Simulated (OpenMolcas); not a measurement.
# Os²⁺: CASSCF and CASPT2 terms and fine-structure levels

Aim: the low terms and levels of Os²⁺, with their order and spacing, then second-order correlation under several settings.

Program: OpenMolcas 26.06. Level of theory: state-averaged CASSCF and CASPT2, spin-orbit coupling by RASSI with atomic mean-field integrals. These are calculated values, not measurements, unless marked.

## Step 1: What is computed

```
Species                           : Os²⁺ (osmium, Z = 76, 74 electrons)
Basis                             : ANO-RCC-VQZP [9s8p6d4f3g2h], 140 functions
Scalar Hamiltonian                : DKH2, point nucleus
Inactive shells                   : 1s 2s 2p 3s 3p 3d 4s 4p 4d 4f 5s 5p
Active space                      : 6 electrons in 6 orbitals (5d 6s)
Some configurations of this space : 5d⁴ 6s², 5d⁵ 6s, 5d⁶
Orbitals                          : optimised for the ground-state spin in each parity, averaged over the low roots
```

Outer shells as boxes (Hund's rule):

5d4 6s2
```
5d [↑ ][↑ ][↑ ][↑ ][  ]
6s [↑↓]
```

5d5 6s
```
5d [↑ ][↑ ][↑ ][↑ ][↑ ]
6s [↑ ]
```

5d6
```
5d [↑↓][↑ ][↑ ][↑ ][↑ ]
```

Each step is its own input file, run in one work folder so that later steps find the files of earlier ones. Labels, J, g values, rates, χT and fits are worked out afterwards by a script from the matrices that RASSI stores.

## Step 2: GATEWAY and SEWARD: basis and integrals

Input file a.inp:

```
&GATEWAY
Coord
1

Os 0.0 0.0 0.0
Basis=ANO-RCC-VQZP
Group=XYZ
NoMove
AngMom=0.0 0.0 0.0
AMFI
&SEWARD
```

The run is started by

```console
$ OMP_NUM_THREADS=1 MOLCAS_MEM=1689 MOLCAS_PROJECT=a pymolcas a.inp > a.log
```

The log of the run:

```text
Basis set label: OS.ANO-RCC...9S8P6D4F3G2H.

      Electronic valence basis set:
      ------------------
      Associated Effective Charge  76.000000 au
      Associated Actual Charge     76.000000 au
      Nuclear Model: Point charge

      Shell  nPrim  nBasis  Cartesian Spherical Contaminant
         s      24       9        X
         p      21       8        X
         d      15       6                 X
         f      11       4                 X
         g       4       3                 X
         h       2       2                 X
                  Relativistic Douglas-Kroll-Hess integrals:
                    - DKH order of Hamiltonian: 2
                    - DKH order of Properties : 0
                  Atomic mean-field integrals
```

## Step 3: Reference wave functions, quintets of even parity, 35 roots

Input file a.inp:

```
&RASSCF
FileOrb=start.orb
Symmetry=1
Spin=5
nActEl=6 0 0
Inactive=15 19
Ras2=6 0
CIRoot=35 35 1
SDav=35
CIMx=300
Iter=120 100
PrWF=0.3
OrbListing=Nothing
MaxOrb=0
Atom
>>> COPY $Project.JobIph JOB001
```

start.orb holds the contracted functions of the basis, ordered by shell, or the orbitals of the step before.

The log of the run, cut to the lines that bear on the results:

```text
[...]
      Number of active orbitals                  6
[...]
      Spin quantum number                      2.0
[...]
      Active orbitals                            6   0
[...]
      Number of CSFs                            35
      Number of root(s) required                35
[...]
      Convergence after  4 iterations
[...]
      Natural orbitals and occupation numbers for root  1
      sym 1:   1.000000   1.933077   1.000000   1.000000   1.011890   0.055032
      Natural orbitals and occupation numbers for root  2
      sym 1:   1.000000   1.000000   1.933855   1.000000   1.010362   0.055783
      Natural orbitals and occupation numbers for root  3
      sym 1:   1.000000   1.009590   1.000000   1.934247   1.000000   0.056163
::    RASSCF root number  1 Total energy: -17236.75425571
::    RASSCF root number  2 Total energy: -17236.75425571
::    RASSCF root number  3 Total energy: -17236.75425571
[...]
::    RASSCF root number 27 Total energy: -17236.57385029
::    RASSCF root number 28 Total energy: -17236.57385029
::    RASSCF root number 29 Total energy: -17236.57385029
::    RASSCF root number 30 Total energy: -17236.57385029
```

## Step 4: CASSCF: septets of even parity, 1 root

Input file a.inp:

```
&RASSCF
FileOrb=start.orb
Symmetry=1
Spin=7
nActEl=6 0 0
Inactive=15 19
Ras2=6 0
CIRoot=1 1 1
SDav=1
CIMx=300
Iter=120 100
PrWF=0.3
OrbListing=Nothing
MaxOrb=0
Atom
CIOnly
>>> COPY $Project.JobIph JOB002
```

The log of the run, cut to the lines that bear on the results:

```text
[...]
      Number of active orbitals                  6
[...]
      Spin quantum number                      3.0
[...]
      Active orbitals                            6   0
[...]
      Number of CSFs                             1
      Number of root(s) required                 1
[...]
      Natural orbitals and occupation numbers for root  1
      sym 1:   1.000000   1.000000   1.000000   1.000000   1.000000   1.000000
::    RASSCF root number  1 Total energy: -17236.78160505
```

CIOnly: the orbitals of an earlier block are kept, and only the CI is solved.

## Step 5: CASSCF: triplets of even parity, 189 roots

Input file a.inp:

```
&RASSCF
FileOrb=start.orb
Symmetry=1
Spin=3
nActEl=6 0 0
Inactive=15 19
Ras2=6 0
CIRoot=189 189 1
SDav=189
CIMx=300
Iter=120 100
PrWF=0.3
OrbListing=Nothing
MaxOrb=0
Atom
CIOnly
>>> COPY $Project.JobIph JOB003
```

The log of the run, cut to the lines that bear on the results:

```text
[...]
      Number of active orbitals                  6
[...]
      Spin quantum number                      1.0
[...]
      Active orbitals                            6   0
[...]
      Number of CSFs                           189
      Number of root(s) required               189
[...]
      Natural orbitals and occupation numbers for root  1
      sym 1:   1.507291   1.370345   1.020290   0.912257   1.175937   0.013880
      Natural orbitals and occupation numbers for root  2
      sym 1:   1.049938   1.222299   1.328212   0.881295   1.504111   0.014145
      Natural orbitals and occupation numbers for root  3
      sym 1:   1.150586   1.556005   1.042896   1.339962   0.897928   0.012624
::    RASSCF root number  1 Total energy: -17236.67250591
::    RASSCF root number  2 Total energy: -17236.67250591
::    RASSCF root number  3 Total energy: -17236.67250591
[...]
::    RASSCF root number 27 Total energy: -17236.66783251
::    RASSCF root number 28 Total energy: -17236.66783251
::    RASSCF root number 29 Total energy: -17236.66783251
::    RASSCF root number 30 Total energy: -17236.66783251
```

CIOnly: the orbitals of an earlier block are kept, and only the CI is solved.

## Step 6: Reference wave functions, singlets of even parity, 175 roots

Input file a.inp:

```
&RASSCF
FileOrb=start.orb
Symmetry=1
Spin=1
nActEl=6 0 0
Inactive=15 19
Ras2=6 0
CIRoot=175 175 1
SDav=175
CIMx=300
Iter=120 100
PrWF=0.3
OrbListing=Nothing
MaxOrb=0
Atom
CIOnly
>>> COPY $Project.JobIph JOB004
```

The run is started by

```console
$ OMP_NUM_THREADS=1 MOLCAS_MEM=1689 MOLCAS_PROJECT=a pymolcas a.inp > a.log
```

The log of the run, cut to the lines that bear on the results:

```text
[...]
      Number of active orbitals                  6
[...]
      Spin quantum number                      0.0
[...]
      Active orbitals                            6   0
[...]
      Number of CSFs                           175
      Number of root(s) required               175
[...]
      Natural orbitals and occupation numbers for root  1
      sym 1:   1.148743   1.148743   1.148743   1.148743   1.148743   0.256284
      Natural orbitals and occupation numbers for root  2
      sym 1:   1.567984   0.901355   1.122456   0.782308   1.513656   0.112241
      Natural orbitals and occupation numbers for root  3
      sym 1:   1.579976   0.775916   1.438768   1.146824   0.956793   0.101723
::    RASSCF root number  1 Total energy: -17236.64940667
::    RASSCF root number  2 Total energy: -17236.64493318
::    RASSCF root number  3 Total energy: -17236.64493318
[...]
::    RASSCF root number 27 Total energy: -17236.60380995
::    RASSCF root number 28 Total energy: -17236.60380995
::    RASSCF root number 29 Total energy: -17236.60353038
::    RASSCF root number 30 Total energy: -17236.60353038
```

CIOnly: the orbitals of an earlier block are kept, and only the CI is solved.

## Step 7: RASSI: spin-orbit coupling between the states

Input file a.inp:

```
&RASSI
NrOfJobIphs=4 30 1 107 62
1 2 3 4 5 6 7 8 9 10 11 12 13 14 15 16 17 18 19 20 21 22 23 24 25 26 27
28 29 30
1
1 2 3 4 5 6 7 8 9 10 11 12 13 14 15 16 17 18 19 20 21 22 23 24 25 26 27
28 29 30 31 32 33 34 35 36 37 38 39 40 41 42 43 44 45 46 47 48 49 50 51
52 53 54 55 56 57 58 59 60 61 62 63 64 65 66 67 68 69 70 71 72 73 74 75
76 77 78 79 80 81 82 83 84 85 86 87 88 89 90 91 92 93 94 95 96 97 98 99
100 101 102 103 104 105 106 107
1 2 3 4 5 6 7 8 9 10 11 12 13 14 15 16 17 18 19 20 21 22 23 24 25 26 27
28 29 30 31 32 33 34 35 36 37 38 39 40 41 42 43 44 45 46 47 48 49 50 51
52 53 54 55 56 57 58 59 60 61 62
IphNames
JOB001
JOB002
JOB003
JOB004
EJob
SpinOrbit
DIPRint=1.0
SOCoupling=1000.0
Subsets=2
Property=9
'ANGMOM' 1 'ANGMOM' 2 'ANGMOM' 3 'MLTPL  1' 1 'MLTPL  1' 2 'MLTPL  1' 3
'AMFI' 1 'AMFI' 2 'AMFI' 3
SOProperty=3
'ANGMOM' 1 'ANGMOM' 2 'ANGMOM' 3
```

The log of the run:

```text
SPIN-FREE ENERGIES:
  (Shifted by EMIN (a.u.) =     -17236.7816050529)

 SF State       Relative EMIN(au)   Rel lowest level(eV)    D:o, cm**(-1)      L_eff

    31             0.0000000000        0.0000000000              0.0000         0.0
     2             0.0273493408        0.7442134755           6002.4865         2.0
     3             0.0273493408        0.7442134755           6002.4865         2.0
     4             0.0273493408        0.7442134755           6002.4865         2.0
     5             0.0273493408        0.7442134755           6002.4865         2.0
     1             0.0273493408        0.7442134755           6002.4865         2.0
    32             0.1090991418        2.9687388872          23944.4939         5.0
    33             0.1090991418        2.9687388872          23944.4939         5.0
    34             0.1090991418        2.9687388872          23944.4939         5.0
    35             0.1090991418        2.9687388872          23944.4939         5.0
    36             0.1090991418        2.9687388872          23944.4939         5.0
    37             0.1090991418        2.9687388872          23944.4939         5.0
    38             0.1090991418        2.9687388872          23944.4939         5.0
    39             0.1090991418        2.9687388872          23944.4939         5.0
    40             0.1090991418        2.9687388872          23944.4939         5.0
    41             0.1090991418        2.9687388872          23944.4939         5.0
    42             0.1090991418        2.9687388872          23944.4939         5.0
    43             0.1098330052        2.9887083269          24105.5583         1.0
    44             0.1098330052        2.9887083269          24105.5583         1.0
    45             0.1098330052        2.9887083269          24105.5583         1.0
    46             0.1110014149        3.0205023752          24361.9946         3.0
    47             0.1110014149        3.0205023752          24361.9946         3.0
    48             0.1110014149        3.0205023752          24361.9946         3.0
    49             0.1110014149        3.0205023752          24361.9946         3.0
    50             0.1110014149        3.0205023752          24361.9946         3.0
    51             0.1110014149        3.0205023752          24361.9946         3.0
    52             0.1110014149        3.0205023752          24361.9946         3.0
    53             0.1137725404        3.0959085417          24970.1864         4.0
    54             0.1137725404        3.0959085417          24970.1864         4.0
    55             0.1137725404        3.0959085417          24970.1864         4.0
    56             0.1137725404        3.0959085417          24970.1864         4.0
    57             0.1137725404        3.0959085417          24970.1864         4.0
    58             0.1137725404        3.0959085417          24970.1864         4.0
    59             0.1137725404        3.0959085417          24970.1864         4.0
    60             0.1137725404        3.0959085417          24970.1864         4.0
    61             0.1137725404        3.0959085417          24970.1864         4.0
     6             0.1182708528        3.2183138566          25957.4518         0.0
    62             0.1214869378        3.3058279897          26663.3009         2.0
    63             0.1214869378        3.3058279897          26663.3009         2.0
    64             0.1214869378        3.3058279897          26663.3009         2.0
Eigenvalues of complex Hamiltonian:
   -----------------------------------
  (Shifted by EMIN (a.u.) =     -17236.7816050529)

 SO State       Relative EMIN(au)   Rel lowest level(eV)    D:o, cm**(-1)     J-value

     1            -0.0092493258        0.0000000000              0.0000         1.3
     2            -0.0092493258        0.0000000000              0.0000         2.4
     3            -0.0092493258        0.0000000000              0.0000         2.9
     4            -0.0092493258        0.0000000000              0.0000         3.0
     5            -0.0092493258        0.0000000000              0.0000         2.9
     6            -0.0092493258        0.0000000000              0.0000         2.4
     7            -0.0092493258        0.0000000000              0.0000         1.3
     8             0.0010413456        0.2800234337           2258.5413         3.5
     9             0.0010413456        0.2800234337           2258.5413         3.1
    10             0.0010413456        0.2800234337           2258.5413         3.6
    11             0.0010413456        0.2800234337           2258.5413         3.0
    12             0.0010413456        0.2800234337           2258.5413         3.5
    13             0.0010413456        0.2800234337           2258.5413         3.6
    14             0.0010413456        0.2800234337           2258.5413         2.4
    15             0.0010413456        0.2800234337           2258.5413         2.0
    16             0.0010413456        0.2800234337           2258.5413         3.5
    17             0.0211296738        0.8266546924           6667.4197         2.3
    18             0.0211296738        0.8266546924           6667.4197         2.4
    19             0.0211296738        0.8266546924           6667.4197         2.2
    20             0.0211296738        0.8266546924           6667.4197         1.9
    21             0.0211296738        0.8266546924           6667.4197         2.7
    22             0.0211296738        0.8266546924           6667.4197         2.6
    23             0.0211296738        0.8266546924           6667.4197         2.5
    24             0.0234490517        0.8897681797           7176.4643         1.8
    25             0.0234490517        0.8897681796           7176.4643         1.6
    26             0.0234490517        0.8897681797           7176.4643         1.8
    27             0.0234490517        0.8897681796           7176.4643         1.2
    28             0.0234490517        0.8897681796           7176.4643         1.3
    29             0.0329162340        1.1473833344           9254.2707         0.7
    30             0.0329162340        1.1473833344           9254.2707         0.9
    31             0.0329162340        1.1473833343           9254.2707         0.6
    32             0.0349900783        1.2038155114           9709.4269         0.0
    33             0.0731919136        2.2433404081          18093.7606         3.8
    34             0.0731919136        2.2433404082          18093.7606         3.0
    35             0.0731919136        2.2433404083          18093.7606         3.2
    36             0.0731919136        2.2433404084          18093.7606         2.8
    37             0.0731919136        2.2433404082          18093.7606         3.0
    38             0.0731919136        2.2433404084          18093.7606         3.1
    39             0.0731919136        2.2433404080          18093.7606         3.6
    40             0.0731919136        2.2433404081          18093.7606         3.3
    41             0.0731919136        2.2433404083          18093.7606         2.8
Weights of the five most important spin-orbit-free states for each spin-orbit state.

 SO State  Total energy (au)           Spin-free states, spin, and weights
 -------------------------------------------------------------------------------------------------------
    1        -0.009249      31 3.0  0.9368   17 2.0  0.0285   18 2.0  0.0285   16 2.0  0.0008   99 1.0  0.0006
    2        -0.009249      31 3.0  0.9368   18 2.0  0.0194   16 2.0  0.0193   17 2.0  0.0191    2 2.0  0.0009
    3        -0.009249      31 3.0  0.9368   16 2.0  0.0303   18 2.0  0.0138   17 2.0  0.0137    1 2.0  0.0005
    4        -0.009249      31 3.0  0.9368   16 2.0  0.0340   17 2.0  0.0121   18 2.0  0.0117    1 2.0  0.0008
    5        -0.009249      31 3.0  0.9368   16 2.0  0.0303   17 2.0  0.0138   18 2.0  0.0137    1 2.0  0.0005
    6        -0.009249      31 3.0  0.9368   18 2.0  0.0194   16 2.0  0.0193   17 2.0  0.0192    2 2.0  0.0009
    7        -0.009249      31 3.0  0.9368   18 2.0  0.0285   17 2.0  0.0285   16 2.0  0.0008   99 1.0  0.0006
    8         0.001041       3 2.0  0.2828    1 2.0  0.1759    2 2.0  0.1647    4 2.0  0.1363    5 2.0  0.1306
    9         0.001041       3 2.0  0.3004    5 2.0  0.2852    4 2.0  0.1145    2 2.0  0.1018    1 2.0  0.0884
   10         0.001041       1 2.0  0.3563    2 2.0  0.3484    4 2.0  0.0787    3 2.0  0.0695    5 2.0  0.0375
   11         0.001041       1 2.0  0.2153    3 2.0  0.2079    4 2.0  0.2011    5 2.0  0.1594    2 2.0  0.1067
   12         0.001041       4 2.0  0.2110    1 2.0  0.1936    3 2.0  0.1908    2 2.0  0.1743    5 2.0  0.1206
```

Time for these steps: 1.7 min (1 thread of Arm Neoverse V2, shared host).

The roots that group into whole terms:

```
configuration   term  E (cm⁻¹)
       5d⁵ 6s     ⁷S       0.0
          5d⁶     ⁵D      6002
          5d⁶     ³H     23944
          5d⁶  ³P(1)     24106
          5d⁶     ³F     24362
          5d⁶     ³G     24970
       5d⁵ 6s     ⁵S     25957
          5d⁶     ³D     26663
          5d⁶     ¹S     29014
       5d⁵ 6s     ⁵G     29135
          5d⁶  ¹G(1)     29996
          5d⁶     ¹I     32099
       5d⁵ 6s     ⁵P     33338
       5d⁵ 6s     ⁵D     35438
          5d⁶     ¹D     39022
          5d⁶     ¹F     39083
       5d⁵ 6s  ³F(1)     43458
       5d⁵ 6s     ³I     44260
          5d⁶  ³P(2)     44796
       5d⁵ 6s     ⁵F     45597
```

Fine-structure levels, from the RASSI matrices grouped by J:

| Configuration | Term | J | E (cm⁻¹) | Leading % |
| --- | --- | --- | --- | --- |
| 5d⁵ 6s | ⁷S | 3 | 0.0 | 94 |
| 5d⁶ | ⁵D | 4 | 2259 | 89 |
| 5d⁶ | ⁵D | 3 | 6667 | 94 |
| 5d⁶ | ⁵D | 2 | 7176 | 77 |
| 5d⁶ | ⁵D | 1 | 9254 | 87 |
| 5d⁶ | ⁵D | 0 | 9709 | 85 |
| 5d⁶ | ³G | 4 | 18094 | 25 |
| 5d⁶ | ³P(1) | 2 | 20271 | 50 |
| 5d⁶ | ³G | 5 | 21584 | 56 |
| 5d⁶ | ³H | 6 | 22494 | 87 |
| 5d⁶ | ³F | 3 | 23092 | 42 |
| 5d⁶ | ³F | 2 | 24608 | 40 |
| 5d⁶ | ¹S | 0 | 25152 | 66 |
| 5d⁶ | ³F | 2 | 25473 | 44 |
| 5d⁶ | ³D | 1 | 26473 | 80 |
| 5d⁵ 6s | ⁵G | 2 | 26669 | 41 |
| 5d⁶ | ³D | 3 | 26726 | 25 |
| 5d⁶ | ³H | 4 | 27602 | 54 |
| 5d⁵ 6s | ⁵G | 4 | 29061 | 45 |
| 5d⁵ 6s | ⁵G | 6 | 29443 | 92 |
| 5d⁶ | ³G | 4 | 29448 | 42 |
| 5d⁶ | ³D | 2 | 29570 | 44 |
| 5d⁵ 6s | ⁵G | 5 | 29586 | 37 |
| 5d⁵ 6s | ⁵G | 3 | 29588 | 57 |
| 5d⁵ 6s | ⁵G | 5 | 29989 | 56 |
| 5d⁶ | ³G | 3 | 30694 | 44 |
| 5d⁵ 6s | ⁵P | 3 | 31575 | 31 |
| 5d⁵ 6s | ⁵P | 2 | 32091 | 43 |
| 5d⁵ 6s | ⁵P | 1 | 32473 | 46 |
| 5d⁶ | ³P(1) | 1 | 34403 | 61 |
| 5d⁵ 6s | ⁵D | 4 | 35633 | 79 |
| 5d⁶ | ¹I | 6 | 35743 | 87 |
| 5d⁵ 6s | ⁵D | 0 | 36946 | 91 |
| 5d⁶ | ¹G(1) | 4 | 37404 | 56 |
| 5d⁶ | ³P(2) | 0 | 38523 | 47 |
| 5d⁶ | ¹F | 3 | 38952 | 62 |
| 5d⁵ 6s | ⁵D | 1 | 39017 | 54 |
| 5d⁵ 6s | ⁵D | 3 | 39647 | 44 |
| 5d⁵ 6s | ⁵D | 2 | 39826 | 46 |
| 5d⁶ | ¹D | 2 | 41329 | 54 |

The table of levels holds 40 of 78 computed; the rest, higher up, is left out.

The strongest lines between these levels (CASSCF energies, vacuum wavelengths; moments from the reference wave functions; branching within the model space):

```
        upper       lower  type  λ (nm)   A (s-1)  branching %
   5d⁵ 6s ⁵D₂  5d⁵ 6s ⁷S₃    M1   251.1  1.91e+01         63.0
   5d⁵ 6s ⁵D₃  5d⁵ 6s ⁷S₃    M1   252.2  2.42e+01         65.5
   5d⁵ 6s ⁵P₂  5d⁵ 6s ⁷S₃    M1   311.6  2.81e+01         78.3
   5d⁵ 6s ⁵P₃  5d⁵ 6s ⁷S₃    M1   316.7  2.72e+01         86.4
      5d⁶ ³D₃  5d⁵ 6s ⁷S₃    M1   374.2  1.14e+01         54.7
      5d⁶ ³H₄     5d⁶ ⁵D₄    M1   394.6  8.10e+00         31.8
      5d⁶ ³G₃     5d⁶ ⁵D₃    M1   416.2  5.75e+00         39.0
      5d⁶ ³F₃     5d⁶ ⁵D₄    M1     480  7.43e+00         47.7
      5d⁶ ¹D₂     5d⁶ ³F₃    M1   548.3  8.54e+00         22.1
5d⁵ 6s ³F₂(1)     5d⁶ ³D₂    M1     603  1.31e+01         21.7
   5d⁵ 6s ⁵F₅  5d⁵ 6s ⁵G₆    M1   612.2  6.50e+00         49.1
      5d⁶ ¹D₂     5d⁶ ³F₂    M1   630.7  1.20e+01         31.0
      5d⁶ ³G₄     5d⁶ ⁵D₄    M1   631.5  1.38e+01         93.3
   5d⁶ ¹G₄(1)     5d⁶ ³G₅    M1   632.1  6.67e+00         32.2
   5d⁵ 6s ³I₆  5d⁵ 6s ⁵G₆    M1   672.7  5.52e+00         80.3
5d⁵ 6s ³F₄(1)  5d⁵ 6s ⁵G₅    M1   701.1  5.53e+00         24.9
      5d⁶ ¹I₆     5d⁶ ³G₅    M1   706.3  3.36e+00         29.4
   5d⁶ ³P₁(1)  5d⁶ ³P₂(1)    M1   707.6  2.19e+01         46.9
   5d⁶ ³P₂(1)     5d⁶ ⁵D₃    M1   735.1  2.59e+01         80.4
      5d⁶ ¹I₆     5d⁶ ³H₆    M1   754.8  7.56e+00         66.2
   5d⁶ ¹G₄(1)     5d⁶ ³H₄    M1    1020  6.97e+00         33.6
      5d⁶ ³H₄     5d⁶ ³G₄    M1    1052  1.38e+01         54.2
```

No electric-quadrupole rates were computed, so the branching of forbidden lines counts M1 decays alone.

[end of part 1 of 3]
